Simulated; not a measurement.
# CH4S2Si: single points with varied inputs

How do the results and run time of CH4S2Si respond when the settings are drawn wide?

Method: the settings change from run to run; program: unnamed code, Gaussian basis.

## 1. The molecule

An earlier PBE0-D4 in a triple-zeta def2 set relaxation fixed the geometry.

SMILES `S=C[SiH2]S`, 8 atoms, charge 0, spin multiplicity 1.

Atoms are counted from 1 here; the program's logs count them from 0.

Bond lengths: S1–C2 1.611 Å, C2–Si3 1.877 Å, C2–H5 1.094 Å, Si3–S4 2.136 Å, Si3–H6 1.480 Å, Si3–H7 1.485 Å, S4–H8 1.344 Å. Angles: S1–C2–Si3 122.6°, S1–C2–H5 119.3°, Si3–C2–H5 118.1°, C2–Si3–S4 109.2°, C2–Si3–H6 108.4°, C2–Si3–H7 110.2°, S4–Si3–H6 112.7°, S4–Si3–H7 104.3°, H6–Si3–H7 112.0°, Si3–S4–H8 94.1°.

As a file:

```mol
CH4S2Si
  3D, bonds by distance, orders not assigned

  8  7  0  0  0  0  0  0  0  0999 V2000
   -1.2766    0.8323   -2.0032 S   0  0
    0.0731    0.4009   -1.2359 C   0  0
    0.2003    0.3518    0.6361 Si  0  0
    0.4647   -1.6711    1.2692 S   0  0
    0.9441    0.0883   -1.8204 H   0  0
   -1.0174    0.9730    1.2032 H   0  0
    1.4373    1.0406    1.0855 H   0  0
   -0.7331   -2.0730    0.8096 H   0  0
  1  2  8  0
  2  3  8  0
  3  4  8  0
  2  5  8  0
  3  6  8  0
  3  7  8  0
  4  8  8  0
M  END
```

## 2. PBEsol/STO-3G

Options: the search for lower states set to full.

in.yaml

```yaml
crystal:
  periodic: [false, false, false]
  atoms:
    - {symbol: S, position_ang: [-1.276617, 0.832279, -2.003167]}
    - {symbol: C, position_ang: [0.073065, 0.400919, -1.235944]}
    - {symbol: Si, position_ang: [0.200304, 0.351808, 0.636126]}
    - {symbol: S, position_ang: [0.464701, -1.671055, 1.269230]}
    - {symbol: H, position_ang: [0.944083, 0.088343, -1.820358]}
    - {symbol: H, position_ang: [-1.017425, 0.973031, 1.203241]}
    - {symbol: H, position_ang: [1.437311, 1.040572, 1.085489]}
    - {symbol: H, position_ang: [-0.733122, -2.072998, 0.809586]}
basis:
  gaussian: {orbitals: STO-3G}
hamiltonian: {xc: {name: PBEsol}}
scf: {lower_state_search: full}
output: {forces: true}
```

The run is started by

```bash
$ dft run in.yaml --threads 2 --pin off --events-out ev --progress --plain --max-ram 4352MiB
```

The program printed:

```text
Functional definition: PBEsol
  name "PBEsol"
  cite "Perdew et al., Phys. Rev. Lett. 100, 136406 (2008) doi:10.1103/PhysRevLett.100.136406"
  cite "Perdew, Burke & Ernzerhof, Phys. Rev. Lett. 77, 3865 (1996) doi:10.1103/PhysRevLett.77.3865"
  parent pbesol
  exchange = pbesol_x
  correlation = pbesol_c
411 factors; integrals over basis functions are off by at most 2.9e-5 eV
mean field evaluation 1: about -30234.7871 eV, gradient 1.8e1 eV
mean field evaluation 2: about -30234.7397 eV, gradient 1.8e1 eV
mean field evaluation 4: about -30235.7059 eV, gradient 5.6e0 eV
mean field evaluation 8: about -30235.8151 eV, gradient 6.5e-2 eV
mean field -30235.81514328 eV, -1111.1457119439 hartree, gradient 2.0e-5 eV, S^2 0.000000; 0 other end points of the search recorded, 0 dependent functions left out
the calculation of the forces begins
reference -30235.81516268 eV, -1111.1457126567 hartree; 28, 28 occupied and 8, 8 virtual orbitals, 411 factors
Total energy: -30235.81516268 eV, -1111.1457126567 hartree
Atom 0 at    -1.276617     0.832279    -2.003167 Å, force    -0.725022     0.236761    -0.603443 eV/Å
Atom 1 at     0.073065     0.400919    -1.235944 Å, force    -0.457964     0.263424     0.611711 eV/Å
Atom 2 at     0.200304     0.351808     0.636126 Å, force     0.629966    -0.001947     0.385184 eV/Å
Atom 3 at     0.464701    -1.671055     1.269230 Å, force     0.594856     0.291863     0.327795 eV/Å
Atom 4 at     0.944083     0.088343    -1.820358 Å, force     0.787828    -0.274610    -0.169075 eV/Å
Atom 5 at    -1.017425     0.973031     1.203241 Å, force     0.448546    -0.155254    -0.174959 eV/Å
Atom 6 at     1.437311     1.040572     1.085489 Å, force    -0.631327    -0.177095    -0.123848 eV/Å
Atom 7 at    -0.733122    -2.072998     0.809586 Å, force    -0.646883    -0.183141    -0.253366 eV/Å
Dipole moment:    -0.033364     0.037996     0.022874 e Å
```

Wall time 0.65 s (2 threads of Arm Neoverse V2, shared host).

Largest force 0.973 eV/Å, dipole 0.27 D.

## 3. rPW86-PBE/cc-pVTZ-DK

This run has atoms shaken by 0.08 Å, a grid of angular degree 47, rVV10 dispersion, high accuracy.

in.yaml

```yaml
crystal:
  periodic: [false, false, false]
  atoms:
    - {symbol: S, position_ang: [-1.274967, 0.801996, -1.934914]}
    - {symbol: C, position_ang: [0.084034, 0.316618, -1.329744]}
    - {symbol: Si, position_ang: [0.148407, 0.333105, 0.701177]}
    - {symbol: S, position_ang: [0.545227, -1.711863, 1.247544]}
    - {symbol: H, position_ang: [0.974786, -0.019078, -1.790395]}
    - {symbol: H, position_ang: [-1.074735, 0.826204, 1.119867]}
    - {symbol: H, position_ang: [1.347036, 1.024319, 1.254657]}
    - {symbol: H, position_ang: [-0.830808, -2.074922, 0.815150]}
basis:
  gaussian: {orbitals: cc-pVTZ-DK, final_grid: {core_spheres: 20, valence_spheres: 16, degree: 47}}
hamiltonian: {xc: {name: rPW86-PBE}, dispersion: rvv10}
accuracy: high
output: {forces: true}
```

Launched as before.

The program printed:

```text
Functional definition: rPW86-PBE+rVV10
  name "rPW86-PBE+rVV10"
  cite "Murray, Lee & Langreth, J. Chem. Theory Comput. 5, 2754 (2009) doi:10.1021/ct900365q"
  cite "Perdew, Burke & Ernzerhof, Phys. Rev. Lett. 77, 3865 (1996) doi:10.1103/PhysRevLett.77.3865"
  cite "Vydrov & Van Voorhis, J. Chem. Phys. 133, 244103 (2010) doi:10.1063/1.3521275"
  cite "Sabatini, Gorni & de Gironcoli, Phys. Rev. B 87, 041108(R) (2013) doi:10.1103/PhysRevB.87.041108"
  parent "pbe"
  exchange = rpw86_x
  correlation = pbe_c + rvv10(6.3, 0.0093)
3251 factors; integrals over basis functions are off by at most 3.5e-9 eV
mean field evaluation 1: about -30743.3924 eV, gradient 6.2e1 eV
mean field evaluation 2: about -30713.5389 eV, gradient 1.1e2 eV
mean field evaluation 4: about -30752.4610 eV, gradient 9.5e0 eV
mean field evaluation 8: about -30752.7086 eV, gradient 6.5e-1 eV
mean field evaluation 16: about -30752.7099 eV, gradient 2.7e-4 eV
mean field -30752.70990820 eV, -1130.1412441910 hartree, gradient 3.5e-8 eV, S^2 0.000000; 0 other end points of the search recorded, 0 dependent functions left out
the calculation of the forces begins
reference -30752.70992108 eV, -1130.1412446640 hartree; 28, 28 occupied and 160, 160 virtual orbitals, 3251 factors
Total energy: -30752.70992108 eV, -1130.1412446640 hartree
Relativity: scalar
Atom 0 at    -1.274967     0.801996    -1.934914 Å, force    -2.242929     0.678291    -1.751468 eV/Å
Atom 1 at     0.084034     0.316618    -1.329744 Å, force     1.150768     0.100832     4.080751 eV/Å
Atom 2 at     0.148407     0.333105     0.701177 Å, force     2.385789    -0.973559    -2.230092 eV/Å
Atom 3 at     0.545227    -1.711863     1.247544 Å, force    -2.315176    -0.766759    -0.437278 eV/Å
Atom 4 at     0.974786    -0.019078    -1.790395 Å, force     0.862401    -0.440565    -1.078818 eV/Å
Atom 5 at    -1.074735     0.826204     1.119867 Å, force    -1.943226     0.822585     0.771088 eV/Å
Atom 6 at     1.347036     1.024319     1.254657 Å, force    -0.019937     0.225489    -0.004917 eV/Å
Atom 7 at    -0.830808    -2.074922     0.815150 Å, force     2.122310     0.353686     0.650735 eV/Å
Dipole moment:     0.066936     0.037464     0.069977 e Å
```

It took 31 s on 2 threads of Arm Neoverse V2, shared host; peak memory 0.85 GiB.

Largest force 4.241 eV/Å, dipole 0.50 D.

## 4. wB97M-V/x2c-TZVPPall

Options: atoms shaken by 0.03 Å.

in.yaml

```yaml
crystal:
  periodic: [false, false, false]
  atoms:
    - {symbol: S, position_ang: [-1.256610, 0.823798, -2.029353]}
    - {symbol: C, position_ang: [0.087649, 0.362221, -1.246934]}
    - {symbol: Si, position_ang: [0.221092, 0.370713, 0.675390]}
    - {symbol: S, position_ang: [0.440141, -1.663923, 1.280574]}
    - {symbol: H, position_ang: [0.913903, 0.102209, -1.861692]}
    - {symbol: H, position_ang: [-1.016568, 0.959393, 1.246259]}
    - {symbol: H, position_ang: [1.424428, 1.052164, 1.148001]}
    - {symbol: H, position_ang: [-0.737520, -2.105929, 0.795891]}
basis:
  gaussian: {orbitals: x2c-TZVPPall}
hamiltonian: {xc: {name: wB97M-V}}
```

Launched as before.

The program printed:

```text
Functional definition: wB97M-V
  name "wB97M-V"
  cite "Mardirossian & Head-Gordon, J. Chem. Phys. 144, 214110 (2016) doi:10.1063/1.4952647"
  cite "Becke, J. Chem. Phys. 107, 8554 (1997) doi:10.1063/1.475007"
  cite "Vydrov & Van Voorhis, J. Chem. Phys. 133, 244103 (2010) doi:10.1063/1.3521275"
  # Of w^i u^j: cxij and so on, Table III.
  parameter omega = 0.3/bohr
  parameter cx = 0.15
  parameter cx01 = 1.007
  parameter cx10 = 0.259
  parameter css00 = 0.443
  parameter css04 = -1.437
  parameter css10 = -4.535
  parameter css20 = -3.390
  parameter css43 = 4.278
  parameter cos00 = 1.000
  parameter cos10 = 1.358
  parameter cos20 = 2.924
  parameter cos21 = -8.812
  parameter cos60 = -1.390
  parameter cos61 = 9.142
  parameter b = 6.0
  parameter c = 0.01
  gx(w, u) = 1 - cx + cx01*u + cx10*w
  gss(w, u) = css00 + css04*u^4 + css10*w + css20*w^2 + css43*w^4*u^3
  gos(w, u) = cos00 + cos10*w + (cos20 + cos21*u)*w^2 + (cos60 + cos61*u)*w^6
  exchange = spin_sum(e_x_unif_sr(omega)*gx(b97_w, b97_u_x)) + cx*exact_x_sr(omega) + exact_x_lr(omega)
  correlation = spin_sum(e_c_pw_mod_same_spin*gss(b97_w, b97_u_same))
      + integral(e_c_pw_mod_opposite_spin*gos(b97_w_opposite, b97_u_opposite)) + vv10(b, c)
1302 factors; their error is unknown
265 factors; integrals over basis functions are off by at most 1.2e-5 eV
mean field evaluation 1: about -30723.7699 eV, gradient 2.3e1 eV
mean field evaluation 2: about -30724.2722 eV, gradient 1.8e1 eV
mean field evaluation 4: about -30725.0693 eV, gradient 1.3e0 eV
mean field evaluation 8: about -30725.1007 eV, gradient 2.3e-1 eV
mean field evaluation 16: about -30725.1008 eV, gradient 1.1e-4 eV
mean field -30725.10084053 eV, -1129.1266296680 hartree, gradient 6.4e-5 eV, S^2 0.000000; 0 other end points of the search recorded, 0 dependent functions left out
reference -30725.10088664 eV, -1129.1266313627 hartree; 28, 28 occupied and 185, 185 virtual orbitals, 1302 factors
Total energy: -30725.10088664 eV, -1129.1266313627 hartree
Relativity: scalar
```

It took 11 s on 2 threads of Arm Neoverse V2, shared host; peak memory 0.54 GiB.

## 5. BLYP/pcseg-2

Set apart from the defaults: D3(BJ) with three-body dispersion.

in.yaml

```yaml
crystal:
  periodic: [false, false, false]
  atoms:
    - {symbol: S, position_ang: [-1.276617, 0.832279, -2.003167]}
    - {symbol: C, position_ang: [0.073065, 0.400919, -1.235944]}
    - {symbol: Si, position_ang: [0.200304, 0.351808, 0.636126]}
    - {symbol: S, position_ang: [0.464701, -1.671055, 1.269230]}
    - {symbol: H, position_ang: [0.944083, 0.088343, -1.820358]}
    - {symbol: H, position_ang: [-1.017425, 0.973031, 1.203241]}
    - {symbol: H, position_ang: [1.437311, 1.040572, 1.085489]}
    - {symbol: H, position_ang: [-0.733122, -2.072998, 0.809586]}
basis:
  gaussian: {orbitals: pcseg-2}
hamiltonian: {xc: {name: BLYP}, dispersion: d3bjatm}
```

Same command.

The program printed:

```text
Functional definition: BLYP
  name "BLYP"
  cite "Becke, Phys. Rev. A 38, 3098 (1988) doi:10.1103/PhysRevA.38.3098"
  cite "Lee, Yang & Parr, Phys. Rev. B 37, 785 (1988) doi:10.1103/PhysRevB.37.785"
  parameter beta = 0.0042
  parameter a = 0.04918
  parameter b = 0.132
  parameter c = 0.2533
  parameter d = 0.349
  exchange = b88_x(beta = beta)
  correlation = lyp_c(a = a, b = b, c = c, d = d)
1126 factors; their error is unknown
mean field evaluation 1: about -30640.2792 eV, gradient 6.9e1 eV
mean field evaluation 2: about -30604.1259 eV, gradient 1.2e2 eV
mean field evaluation 4: about -30651.6783 eV, gradient 1.1e1 eV
mean field evaluation 8: about -30651.9785 eV, gradient 2.0e-1 eV
mean field evaluation 16: about -30651.9284 eV, gradient 4.6e-4 eV
mean field -30651.92841085 eV, -1126.4375924754 hartree, gradient 4.5e-5 eV, S^2 0.000000; 0 other end points of the search recorded, 0 dependent functions left out
reference -30651.92879537 eV, -1126.4376066062 hartree; 28, 28 occupied and 160, 160 virtual orbitals, 1126 factors
Total energy: -30652.43783414 eV, -1126.4563134362 hartree
```

It took 2.3 s on 2 threads of Arm Neoverse V2, shared host.

(Part 1 of 2 ends here.)
